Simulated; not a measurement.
**GeCl4: a trial structure relaxed**

Aim: relax GeCl4 from this start, structure listed in a database for this formula (P2_1/c, No. 14), and see where it ends.

Computed with an electronic-structure code (DFT PBE, scalar-relativistic, plane waves, PAW, unless a step's input says otherwise).

## (1) The structure to begin with

Symmetry: P2_1/c, No. 14, monoclinic system. Conventional cell: a = 9.872 Å, b = 6.558 Å, c = 9.980 Å, α = 90.00°, β = 103.31°, γ = 90.00°. Ge (site symmetry 1) is surrounded by 4 Cl at 2.11 to 2.12 Å. Around Cl (site symmetry 1) lie 1 Ge at 2.12 Å. Around Cl (site symmetry 1) lie 1 Ge at 2.11 Å.

Structure file:

```cif
data_structure
_symmetry_space_group_name_H-M 'P2_1/c'
_symmetry_Int_Tables_number 14
_cell_length_a 9.8723
_cell_length_b 6.5575
_cell_length_c 9.9798
_cell_angle_alpha 90.000
_cell_angle_beta 103.313
_cell_angle_gamma 90.000
_cell_volume 628.71
loop_
_atom_site_label
_atom_site_type_symbol
_atom_site_symmetry_multiplicity
_atom_site_Wyckoff_symbol
_atom_site_fract_x
_atom_site_fract_y
_atom_site_fract_z
_atom_site_occupancy
Ge1 Ge 4 e 0.74757 0.92515 0.85795 1
Cl1 Cl 4 e 0.80549 0.62041 0.91308 1
Cl2 Cl 4 e 0.69831 0.42439 0.52803 1
Cl3 Cl 4 e 0.57238 0.57067 0.18956 1
Cl4 Cl 4 e 0.91498 0.42259 0.30109 1
```

## (2) A first look at the start

The input, input.yaml:

```yaml
crystal:
  lattice:
    - [9.8722679106, 0.0, 0.0]
    - [0.0, 6.55750902, 0.0]
    - [-2.2980748774, 0.0, 9.7116411163]
  atoms:
    - { symbol: Ge, position: [0.74757359, 0.92514533, 0.85795176] }
    - { symbol: Ge, position: [0.25242641, 0.42514533, 0.64204824] }
    - { symbol: Ge, position: [0.25242641, 0.07485467, 0.14204824] }
    - { symbol: Ge, position: [0.74757359, 0.57485467, 0.35795176] }
    - { symbol: Cl, position: [0.80549449, 0.62041204, 0.91307923] }
    - { symbol: Cl, position: [0.19450551, 0.12041204, 0.58692077] }
    - { symbol: Cl, position: [0.19450551, 0.37958796, 0.08692077] }
    - { symbol: Cl, position: [0.80549449, 0.87958796, 0.41307923] }
    - { symbol: Cl, position: [0.69830717, 0.42438515, 0.52803248] }
    - { symbol: Cl, position: [0.30169283, 0.92438515, 0.97196752] }
    - { symbol: Cl, position: [0.30169283, 0.57561485, 0.47196752] }
    - { symbol: Cl, position: [0.69830717, 0.07561485, 0.02803248] }
    - { symbol: Cl, position: [0.57237679, 0.57066778, 0.18955877] }
    - { symbol: Cl, position: [0.42762321, 0.07066778, 0.31044123] }
    - { symbol: Cl, position: [0.42762321, 0.42933222, 0.81044123] }
    - { symbol: Cl, position: [0.57237679, 0.92933222, 0.68955877] }
    - { symbol: Cl, position: [0.91497961, 0.4225861, 0.30109386] }
    - { symbol: Cl, position: [0.08502039, 0.9225861, 0.19890614] }
    - { symbol: Cl, position: [0.08502039, 0.5774139, 0.69890614] }
    - { symbol: Cl, position: [0.91497961, 0.0774139, 0.80109386] }
basis:
  ecutwfc: 420
kpoints:
  mp_grid: { grid: [2, 4, 2] }
hamiltonian:
  xc: pbe
scf:
  occupations: { method: gaussian, width: 0.1 }
  lower_state_search: "off"
output:
  forces: true
  stress: true
  eigenvalues: true
```

On the command line:

```sh
dft run input.yaml --threads 4 --pin off --max-ram 10240MiB --backend cpu --events-out ev --progress --plain --runs-dir out
```

The log of the run, shortened:

```text
[...]
SCF converged after 7 iterations
Free energy (F): -34470.227773 eV
[...]
E sigma→0 (E₀):  -34470.227773 eV
Fermi energy:    1.595745 eV
[...]
--- Forces (eV/Å), atoms counted from 1 ---
  atom   1  Ge    -0.00410572     0.00058887     0.00141364
  atom   2  Ge     0.00410572     0.00058887    -0.00141364
  atom   3  Ge     0.00410572    -0.00058887    -0.00141364
  atom   4  Ge    -0.00410572    -0.00058887     0.00141364
  atom   5  Cl     0.09539793    -0.35581439     0.08241234
  atom   6  Cl    -0.09539793    -0.35581439    -0.08241234
  atom   7  Cl    -0.09539793     0.35581439    -0.08241234
  atom   8  Cl     0.09539793     0.35581439     0.08241234
[...]
--- Stress (GPa, compression-positive) ---
        1.795968       0.000000       0.013702
        0.000000       1.782197       0.000000
        0.013703       0.000000       1.773150
  P = ⅓ Tr σ = 1.7838 GPa (17.838 kbar)
--- Band table (eV; the first three rows and the last of 12) ---
[...]
```

Wall time 13 s (4 threads of Intel Xeon Platinum 8488C (Sapphire Rapids), shared host); peak memory 1.9 GiB.

From the probe: pressure 1.8 GPa, largest force 0.38 eV/Å, gap on this mesh 4.14 eV. The gap decides the next run's mesh: 4×4×4 points and a smearing of 0.02 eV.

## (3) Relaxing cell and atoms

Edit input.yaml of step 2 so:

```diff
@@ -29,3 +29,3 @@
 kpoints:
-  mp_grid: { grid: [2, 4, 2] }
+  mp_grid: { grid: [4, 4, 4] }
 hamiltonian:
@@ -33,4 +33,3 @@
 scf:
-  occupations: { method: gaussian, width: 0.1 }
-  lower_state_search: "off"
+  occupations: { method: gaussian, width: 0.02 }
 output:
@@ -39 +38,10 @@
   eigenvalues: true
+  write_density: true
+  write_potential: true
+  elf: true
+  volumetric_format: npy
+relax:
+  adjacent_minimum: "off"
+  f_tol: 0.01
+  max_steps: 80
+  cell: { stress_tol: 0.05 }
```

On the command line:

```sh
dft run input.yaml --threads 4 --pin off --max-ram 10240MiB --backend cpu --events-out ev --progress --plain --runs-dir out
```

The log of the run:

```text
Warning: RAYON_NUM_THREADS=4 ignored (pool sized by the plan → 4); use --threads N
Engine: dft, x86_64-unknown-linux-gnu
Pseudopotentials: kind: paw
Pseudopotential: Ge, paw, valence charge 14, recommended cutoff 420 eV (normal), Ge.paw
Pseudopotential: Cl, paw, valence charge 7, recommended cutoff 420 eV (normal), Cl.paw
Functional definition: PBE
  parameter kappa = 0.804
  parameter beta = 0.06672455060314922
  exchange = pbe_x(kappa = kappa, mu = beta*pi^2/3)
  correlation = pbe_c(beta = beta)
Crystal: 20 atoms, lattice volume = 628.707 Å³
Basis set: ecut = 420 eV, 12255 PW (Γ), exchange–correlation on 144×90×144 points (8 copies of the dense FFT grid, shifted against one another)
Bands: 104, of which v1, the nominal top of the filled ones, is band 84 counted from 1 (83 counted from 0)
Symmetry: 4 space group operations
Space group: P21/c (ITA 14), of the structure as read, at distance tolerance 8.6e-5 Å
k-points: 30 of 64
Non-local potential: Ge, projectors of the file, l = 0: 2, l = 1: 2, l = 2: 3, l = 3: 1
Non-local potential: Cl, projectors of the file, l = 0: 2, l = 1: 2, l = 2: 2
PAW form: soft (Blöchl's): semilocal exchange-correlation on the pseudo side does not see the compensation charge
PAW one-centre angular grid: Ge, 590 points (default); XC on 64 Gauss nodes
PAW one-centre angular grid: Cl, 110 points (default); XC on 64 Gauss nodes
Initial density: superposition of atomic densities (neutral atoms: chi_scale 0, normalization atom), corrected by the library's trained network
Initial wavefunctions: pseudopotential atomic-orbital guess
Functional: x = pbe(κ = 0.804, μ = 0.2195149727645171), c = pbe(β = 0.06672455060314922)
SCF iter   1: F=—  HF=-34470.232980 eV  |F-HF|=—  |Δ(HF+E_count)|=         —  Δρ=8.18e-4  dr2=4.10e-3  ethr=1.77e-3  ⟨swp⟩=6.3  Hψ=13104  notcnv=0  defer=82
preconditioner: auto → Resta (q_TF=auto, 2.190 Å⁻¹)  ε∞=3.1  [insulator: Δε(μ)=4.144 eV  Ē_g=11.594 eV  σ=0.020 eV  W_gap=1.00  n_scr=118 (ndim 8)  ℏωp=16.8 eV  f_vac=0.165  D(μ)=0.00/eV (n_scr^D=0)  ε∞_Penn≈3.1]
SCF iter   2: F=—  HF=-34470.227908 eV  |F-HF|=—  |Δ(HF+E_count)|=   5.07e-3  Δρ=4.55e-4  dr2=8.77e-4  ethr=2.44e-6  ⟨swp⟩=2.0  Hψ=6176  notcnv=0  defer=291
SCF iter   3: F=—  HF=-34470.227602 eV  |F-HF|=—  |Δ(HF+E_count)|=   3.06e-4  Δρ=1.97e-4  dr2=1.75e-4  ethr=5.22e-7  ⟨swp⟩=2.2  Hψ=4727  notcnv=0  defer=291
SCF iter   4: F=—  HF=-34470.227677 eV  |F-HF|=—  |Δ(HF+E_count)|=   7.52e-5  Δρ=6.09e-5  dr2=4.11e-5  ethr=1.04e-7  ⟨swp⟩=2.0  Hψ=4080  notcnv=0  defer=291
SCF iter   5: F=—  HF=-34470.227872 eV  |F-HF|=—  |Δ(HF+E_count)|=   1.95e-4  Δρ=2.68e-5  dr2=5.63e-6  ethr=2.45e-8  ⟨swp⟩=2.7  Hψ=4471  notcnv=0  defer=291
SCF iter   6: F=—  HF=-34470.227874 eV  |F-HF|=—  |Δ(HF+E_count)|=   2.34e-6  Δρ=5.99e-6  dr2=2.18e-7  ethr=3.35e-9  ⟨swp⟩=2.0  Hψ=5160  notcnv=0  defer=291
SCF iter   7: F=-34470.227875 eV  HF=-34470.227875 eV  |F-HF|=1.15e-8  |Δ(HF+E_count)|=   4.09e-7  Δρ=1.28e-6  dr2=1.42e-8  ethr=5.95e-11  ⟨swp⟩=18.5  Hψ=25015  notcnv=0
SCF 1 converged in 7 iterations: F = -34470.227875 eV  dr2 = 1.42e-8
relax step   1: F+E_penalty+E_count = -34470.22787452 eV  Δ(F+E_penalty+E_count) = +0.000e0 eV  max|allowed force component| = 3.558e-1 eV/Å  Δτ_max = 0.0000 Å  P = +1.784 GPa  Ω = 628.707 Å³  (7 SCF iters, dr2 threshold 1.00e-7 eV, accepted)
[... from here on, the SCF cycles and remarks between the steps are left out ...]
relax step   2: F+E_penalty+E_count = -34470.49593680 eV  Δ(F+E_penalty+E_count) = -2.681e-1 eV  max|allowed force component| = 8.139e-2 eV/Å  Δτ_max = 0.0859 Å  P = +0.495 GPa  Ω = 701.541 Å³  energy of the carried Pulay correction = -3.870e-3 eV  (7 SCF iters, dr2 threshold 2.00e-6 eV, accepted)
relax step   3: F+E_penalty+E_count = -34470.55163809 eV  Δ(F+E_penalty+E_count) = -5.570e-2 eV  max|allowed force component| = 9.667e-2 eV/Å  Δτ_max = 0.0733 Å  P = +0.259 GPa  Ω = 769.594 Å³  energy of the carried Pulay correction = -7.124e-3 eV  (7 SCF iters, dr2 threshold 6.48e-7 eV, accepted)
relax step   4: F+E_penalty+E_count = -34470.55682344 eV  Δ(F+E_penalty+E_count) = -5.185e-3 eV  max|allowed force component| = 4.319e-2 eV/Å  Δτ_max = 0.0216 Å  P = -0.105 GPa  Ω = 778.683 Å³  energy of the carried Pulay correction = -7.535e-3 eV  (6 SCF iters, dr2 threshold 5.84e-7 eV, accepted)
relax step   5: F+E_penalty+E_count = -34470.55861505 eV  Δ(F+E_penalty+E_count) = -1.792e-3 eV  max|allowed force component| = 5.880e-3 eV/Å  Δτ_max = 0.0206 Å  P = +0.003 GPa  Ω = 778.490 Å³  energy of the carried Pulay correction = -7.526e-3 eV  (6 SCF iters, dr2 threshold 1.17e-7 eV, accepted)
relax step   6: F+E_penalty+E_count = -34470.55940019 eV  Δ(F+E_penalty+E_count) = -7.851e-4 eV  max|allowed force component| = 9.702e-3 eV/Å  Δτ_max = 0.0297 Å  P = +0.019 GPa  Ω = 778.969 Å³  energy of the carried Pulay correction = -7.548e-3 eV  (9 SCF iters, accepted)
relax step   7: F+E_penalty+E_count = -34470.55972922 eV  Δ(F+E_penalty+E_count) = -3.290e-4 eV  max|allowed force component| = 4.883e-3 eV/Å  Δτ_max = 0.0345 Å  P = +0.008 GPa  Ω = 779.560 Å³  energy of the carried Pulay correction = -7.574e-3 eV  (9 SCF iters, accepted)
relax step   8: F+E_penalty+E_count = -34470.55967435 eV  Δ(F+E_penalty+E_count) = +5.487e-5 eV  max|allowed force component| = 5.335e-3 eV/Å  Δτ_max = 0.0104 Å  P = -0.001 GPa  Ω = 780.015 Å³  energy of the carried Pulay correction = -7.595e-3 eV  (8 SCF iters, accepted)
relax step   9: F+E_penalty+E_count = -34470.58603516 eV  Δ(F+E_penalty+E_count) = -2.636e-2 eV  max|allowed force component| = 5.345e-3 eV/Å  Δτ_max = 0.0000 Å  P = +0.061 GPa  Ω = 780.015 Å³  stress off target by 8.09e-2 GPa  SCF on the basis re-selected at this cell (its energy is not comparable with the rows above)  (9 SCF iters)
relax step  10: F+E_penalty+E_count = -34470.58937479 eV  Δ(F+E_penalty+E_count) = -3.340e-3 eV  max|allowed force component| = 4.942e-3 eV/Å  Δτ_max = 0.0217 Å  P = +0.039 GPa  Ω = 790.073 Å³  energy of the carried Pulay correction = -4.784e-4 eV  (7 SCF iters, dr2 threshold 1.64e-8 eV, accepted)
relax step  11: F+E_penalty+E_count = -34470.59362795 eV  Δ(F+E_penalty+E_count) = -4.253e-3 eV  max|allowed force component| = 1.062e-2 eV/Å  Δτ_max = 0.0718 Å  P = +0.028 GPa  Ω = 825.274 Å³  energy of the carried Pulay correction = -2.761e-3 eV  (9 SCF iters, dr2 threshold 7.24e-9 eV, accepted)
relax step  12: F+E_penalty+E_count = -34470.59330463 eV  Δ(F+E_penalty+E_count) = +3.233e-4 eV  max|allowed force component| = 7.030e-3 eV/Å  Δτ_max = 0.0199 Å  P = +0.012 GPa  Ω = 833.625 Å³  energy of the carried Pulay correction = -3.470e-3 eV  (7 SCF iters, dr2 threshold 7.05e-9 eV, accepted)
relax step  13: F+E_penalty+E_count = -34470.59620325 eV  Δ(F+E_penalty+E_count) = -2.899e-3 eV  max|allowed force component| = 6.708e-3 eV/Å  Δτ_max = 0.0000 Å  P = +0.008 GPa  Ω = 833.625 Å³  stress off target by 2.45e-2 GPa  SCF on the basis re-selected at this cell (its energy is not comparable with the rows above)  (9 SCF iters)
basis re-selected at this cell: Δ(F+E_penalty+E_count) = -2.899e-3 eV, ΔP = -0.004 GPa vs the last step (what re-selecting the basis moved, of the pressure what is left beyond the Pulay correction that the steps carried, after the strain that the cell walked since its last selection, with what the two solves' SCF thresholds leave and, on support functions, any second-order correction that the steps lacked; it is no measure of the basis error at this ecutwfc). The dense FFT grid was sized anew with the basis: this SCF ran on 75×48×75 points, the steps before it on 72×48×72, so part of this shift can come from that change (see relax.cell in the input reference). This SCF's stress stands 2.45e-2 GPa from its target on what of the cell is left free (relax.cell.stress_tol is 5.00e-2 GPa) and its largest allowed force component is 6.71e-3 eV/Å (relax.f_tol is 1.00e-2 eV/Å): within both
SCF converged after 9 iterations
Free energy (F): -34470.596203 eV
Harris-Foulkes:  -34470.596203 eV  (|F-HF|=7.28e-11)
Internal energy: -34470.596203 eV  (E = F + TS)
E sigma→0 (E₀):  -34470.596203 eV
Fermi energy:    -0.442315 eV
--- Per-component energies (eV) ---
  E_band       = -1929.266441
  E_kinetic    = 3002.852265
  E_local      = -21489.188576  (includes V_loc(G=0)·N_el)
  E_nonlocal   = 2145.686549
  E_hartree    = 8912.973567
  E_xc         = -2001.365966
  E_vxc        = -2190.815843  (∫ρ·V_xc dr)
  E_paw        = -18641.181494  (= ΣΔE_a)
  E_vpaw       = -1223.751265  (= ΣTr[D̂ρ^β])
  E_aug_tail   = 0.002729  (compensation charges beyond the density's cutoff)
  E_ewald      = -6400.375277
  E_smearing   = -0.000000  (= −TS)
  E_closure    = -0.000000  (closes the sum)
  Σ components = -34470.596203   (vs F -34470.596203, Δ=0.00e0)
--- Forces (eV/Å), atoms counted from 1 ---
  atom   1  Ge    -0.00225635    -0.00591475    -0.00274990
  atom   2  Ge     0.00225635    -0.00591475     0.00274990
  atom   3  Ge     0.00225635     0.00591475     0.00274990
  atom   4  Ge    -0.00225635     0.00591475    -0.00274990
  atom   5  Cl     0.00016043    -0.00202179    -0.00008648
  atom   6  Cl    -0.00016043    -0.00202179     0.00008648
  atom   7  Cl    -0.00016043     0.00202179     0.00008648
  atom   8  Cl     0.00016043     0.00202179    -0.00008648
  atom   9  Cl    -0.00321037    -0.00322676     0.00670817
  atom  10  Cl     0.00321037    -0.00322676    -0.00670817
  atom  11  Cl     0.00321037     0.00322676    -0.00670817
  atom  12  Cl    -0.00321037     0.00322676     0.00670817
  atom  13  Cl    -0.00114692    -0.00027470    -0.00083880
  atom  14  Cl     0.00114692    -0.00027470     0.00083880
  atom  15  Cl     0.00114692     0.00027470     0.00083880
  atom  16  Cl    -0.00114692     0.00027470    -0.00083880
  atom  17  Cl     0.00644730    -0.00399627    -0.00280351
  atom  18  Cl    -0.00644730    -0.00399627     0.00280351
  atom  19  Cl    -0.00644730     0.00399627     0.00280351
  atom  20  Cl     0.00644730     0.00399627    -0.00280351
  max |Σ_I F_I| component: 1.73e-18 eV/Å
--- Stress (GPa, compression-positive) ---
        0.014498      -0.000000      -0.012395
       -0.000000       0.000293       0.000000
       -0.012395       0.000000       0.009219
  P = ⅓ Tr σ = 0.0080 GPa (0.080 kbar)
--- Band table (eV; the first three rows and the last of 30) ---
  k-point 0: bands = ["-26.0638", "-26.0638", "-26.0638", "-26.0638", "-26.0635", "-26.0634", "-26.0634", "-26.0634", "-26.0633", "-26.0633", "-26.0633", "-26.0633", "-25.9868", "-25.9868", "-25.9868", "-25.9868", "-25.9867", "-25.9867", "-25.9867", "-25.9867", "-16.6008", "-16.5689", "-16.5670", "-16.5581", "-15.4358", "-15.4315", "-15.4309", "-15.4141", "-15.4132", "-15.4114", "-15.4047", "-15.4039", "-15.4025", "-15.3993", "-15.3963", "-15.3957", "-8.8485", "-8.7951", "-8.7849", "-8.7769", "-5.3700", "-5.3171", "-5.3035", "-5.2788", "-5.2742", "-5.2706", "-5.2596", "-5.2539", "-5.2438", "-5.2436", "-5.2109", "-5.1638", "-3.3916", "-3.3889", "-3.3577", "-3.3449", "-3.3002", "-3.2843", "-3.2777", "-3.2651", "-3.1990", "-3.1851", "-3.1798", "-3.1659", "-3.0660", "-3.0538", "-3.0261", "-3.0258", "-2.9953", "-2.8857", "-2.8848", "-2.8735", "-2.7310", "-2.7015", "-2.6471", "-2.6357", "-2.6169", "-2.5971", "-2.5592", "-2.5461", "-2.5414", "-2.5207", "-2.5174", "-2.5167", "1.5879", "1.8487", "1.8497", "1.8951", "4.4630", "4.5529", "4.5608", "4.6000", "4.6701", "4.6797", "4.7016", "4.7424", "4.7540", "4.8240", "4.8392", "4.8537", "4.8904", "5.9107", "6.0224", "6.2405"]
[... 3 lines left out ...]
--- Relaxed structure (11 steps of the walk, 11 accepted, 2 SCFs on fresh bases) ---
  F+E_penalty+E_count = -34470.59620325 eV   max|allowed force component| = 6.708e-3 eV/Å   (the final SCF, on the basis selected at the relaxed cell)
  cell:  # Å, volume = 833.6246 Å³
    - [10.946561829724976, 0.0, -0.11876539849987576]
    - [0.0, 7.1240812863558025, 0.0]
    - [-2.6649829502512863, 0.0, 10.718574519429096]
  atoms:
    - { symbol: Ge, position: [0.7490974493452197, 0.9293911511246975, 0.8395064404577921] }
    - { symbol: Ge, position: [0.2509025506547804, 0.4293911511246976, 0.660493559542208] }
    - { symbol: Ge, position: [0.25090255065478034, 0.07060884887530257, 0.16049355954220793] }
    - { symbol: Ge, position: [0.7490974493452197, 0.5706088488753027, 0.33950644045779194] }
    - { symbol: Cl, position: [0.8044852339658638, 0.6460153384533329, 0.8892340054899099] }
    - { symbol: Cl, position: [0.19551476603413614, 0.14601533845333245, 0.6107659945100901] }
    - { symbol: Cl, position: [0.19551476603413612, 0.3539846615466677, 0.11076599451009005] }
    - { symbol: Cl, position: [0.8044852339658639, 0.8539846615466675, 0.38923400548990994] }
    - { symbol: Cl, position: [0.7086880341104547, 0.4310672050378938, 0.49636362786779925] }
    - { symbol: Cl, position: [0.29131196588954555, 0.931067205037894, 1.003636372132201] }
    - { symbol: Cl, position: [0.29131196588954544, 0.5689327949621064, 0.5036363721322007] }
    - { symbol: Cl, position: [0.7086880341104547, 0.06893279496210618, -0.0036363721322008047] }
    - { symbol: Cl, position: [0.5845070090674254, 0.5693106512347595, 0.18626506385066666] }
    - { symbol: Cl, position: [0.4154929909325749, 0.0693106512347594, 0.31373493614933334] }
    - { symbol: Cl, position: [0.41549299093257497, 0.4306893487652407, 0.8137349361493333] }
    - { symbol: Cl, position: [0.5845070090674253, 0.930689348765241, 0.6862650638506668] }
    - { symbol: Cl, position: [0.8993367926895948, 0.4276523039756221, 0.2861626595385316] }
    - { symbol: Cl, position: [0.10066320731040523, 0.927652303975622, 0.21383734046146843] }
    - { symbol: Cl, position: [0.10066320731040528, 0.5723476960243782, 0.7138373404614686] }
    - { symbol: Cl, position: [0.8993367926895949, 0.07234769602437807, 0.7861626595385315] }
```

Wall time 9.1 min (4 threads of Intel Xeon Platinum 8488C (Sapphire Rapids), shared host); peak memory 3.2 GiB.

Step by step:

```csv
step,energy from step 1 (eV/cell),largest force component (eV/Å),pressure (GPa),volume (Å³)
1,0.0000,0.3558,1.78,628.71
2,-0.2681,0.0814,0.50,701.54
3,-0.3238,0.0967,0.26,769.59
4,-0.3289,0.0432,-0.10,778.68
5,-0.3307,0.0059,0.00,778.49
6,-0.3315,0.0097,0.02,778.97
7,-0.3319,0.0049,0.01,779.56
8,-0.3318,0.0053,0.00,780.02
9,-0.3582,0.0053,0.06,780.02
10,-0.3615,0.0049,0.04,790.07
11,-0.3658,0.0106,0.03,825.27
12,-0.3654,0.0070,0.01,833.62
13,-0.3683,0.0067,0.01,833.62
```

Step 1 is the start. Steps 9, 13 each repeat the geometry before them on a plane-wave basis chosen anew, so the energy can jump there without any move.

|  | before | after | change |
| --- | --- | --- | --- |
| a (Å) | 9.872 | 10.947 | +10.9 % |
| b (Å) | 6.558 | 7.124 | +8.6 % |
| c (Å) | 9.980 | 11.045 | +10.7 % |
| β (°) | 103.31 | 104.58 | +1.2 % |
| volume (Å³/atom) | 31.44 | 41.68 | +32.6 % |
| shortest distance (Å) | 2.115 | 2.138 | +1.1 % |
| space group (0.01 Å) | P2_1/c | P2_1/c | same |

The end holds layers, chains or molecules that no bond joins, and this functional has no dispersion term, so the space between them comes out too large.

The run keeps the 4 symmetry operations of the start, so it could not have lowered the symmetry.

Density in a lattice plane of the grid's cell (edges 10.95 and 11.04 Å, at 0.069 of the third edge), which holds Ge and Cl.

Values in e/Å³, 12 rows by 12 columns:
```
 0.05  0.01  0.03  0.13  0.07  0.01  0.01  0.10  0.83  0.58  0.11  0.12
 0.33  0.01  0.01  0.01  0.00  0.00  0.01  0.03  0.13  0.31  0.71  1.74
 0.15  0.01  0.03  0.05  0.01  0.00  0.05  0.25  0.18  0.14  1.28  1.73
 0.01  0.05  0.66  0.70  0.06  0.01  0.14  0.54  0.13  0.03  0.15  0.11
 0.01  0.15  1.32  0.72  0.03  0.01  0.04  0.07  0.02  0.00  0.01  0.00
 0.00  0.04  0.14  0.05  0.01  0.01  0.01  0.00  0.00  0.01  0.01  0.00
 0.00  0.00  0.01  0.00  0.05  0.31  0.14  0.01  0.01  0.03  0.04  0.01
 0.01  0.03  0.04  0.03  0.61  0.73  0.72  0.02  0.01  0.03  0.03  0.01
 0.04  0.36  0.29  0.33  0.87  1.36  0.17  0.01  0.00  0.01  0.00  0.00
 0.07  0.36  0.56 41.14  0.50  0.07  0.01  0.01  0.00  0.01  0.01  0.01
 0.02  0.05  0.21  0.66  0.27  0.03  0.00  0.01  0.25  0.60  0.09  0.01
 0.00  0.01  0.06  0.45  0.40  0.03  0.00  0.11  1.69  1.65  0.15  0.01
```
Columns run along the first of these edges and rows up along the second, over one cell in 12 and 12 even steps from the bottom left corner. Atoms in the plane (fractional): Ge at (0.25, 0.16), Cl at (0.71, 1.00), Cl at (0.42, 0.31), Cl at (0.90, 0.79).

ELF in the same plane.

Ten even steps from ' ' (0.00) to '@' (0.90):
```
..      --##%%@@%%**..    --%%@@@@##%%**..  ..::
##::    ::++****==..      ..==######++::::==##%%
@@++                          ..::--::--##%%@@@@
%%==                      ..::::::::::**%%++++@@
##..    --++++--..      ==##%%##==::::##@@%%@@@@
::  ..**%%@@@@%%==    ::##@@@@%%**..  **@@@@@@##
    **@@@@@@@@@@++    --##@@@@%%++    --**##++..
  --##@@@@@@@@@@++    ..++##%%**::              
  --##@@@@@@@@##::        ::::..                
  ..++##%%##++..                                
      ......      ==**++--            ......    
              ..**@@@@@@##==      ..::--::..    
    ::--::    --%%@@%%%%@@**..    ..----::      
..++####++....++%%**--@@@@##..    ..::..        
++%%@@%%**--::==%%%%@@@@%%++                    
##%%%%##++::  ..==****++--..                  ::
**##**++--    ..::..            ..::----..    ::
----::::::::::--==::..        --**%%%%%%**..    
        ..--++####**==      ==%%@@@@@@@@%%::    
        ..++%%%%@@%%==    ::##@@%%--%%@@**..    
```
Columns run along the first of these edges and rows up along the second, over one cell in 24 and 20 even steps from the bottom left corner. Atoms in the plane (fractional): Ge at (0.25, 0.16), Cl at (0.71, 1.00), Cl at (0.42, 0.31), Cl at (0.90, 0.79).

Both are smooth fields of the valence electrons: close to the nuclei they are not physical.

Maxima of ELF outside the ion cores: 0.91 beside Cl, off the lines to its neighbours, 0.8 Å from Cl; 0.80 in the shell around Cl, 0.8 Å from Cl.

[end of part 1 of 2]
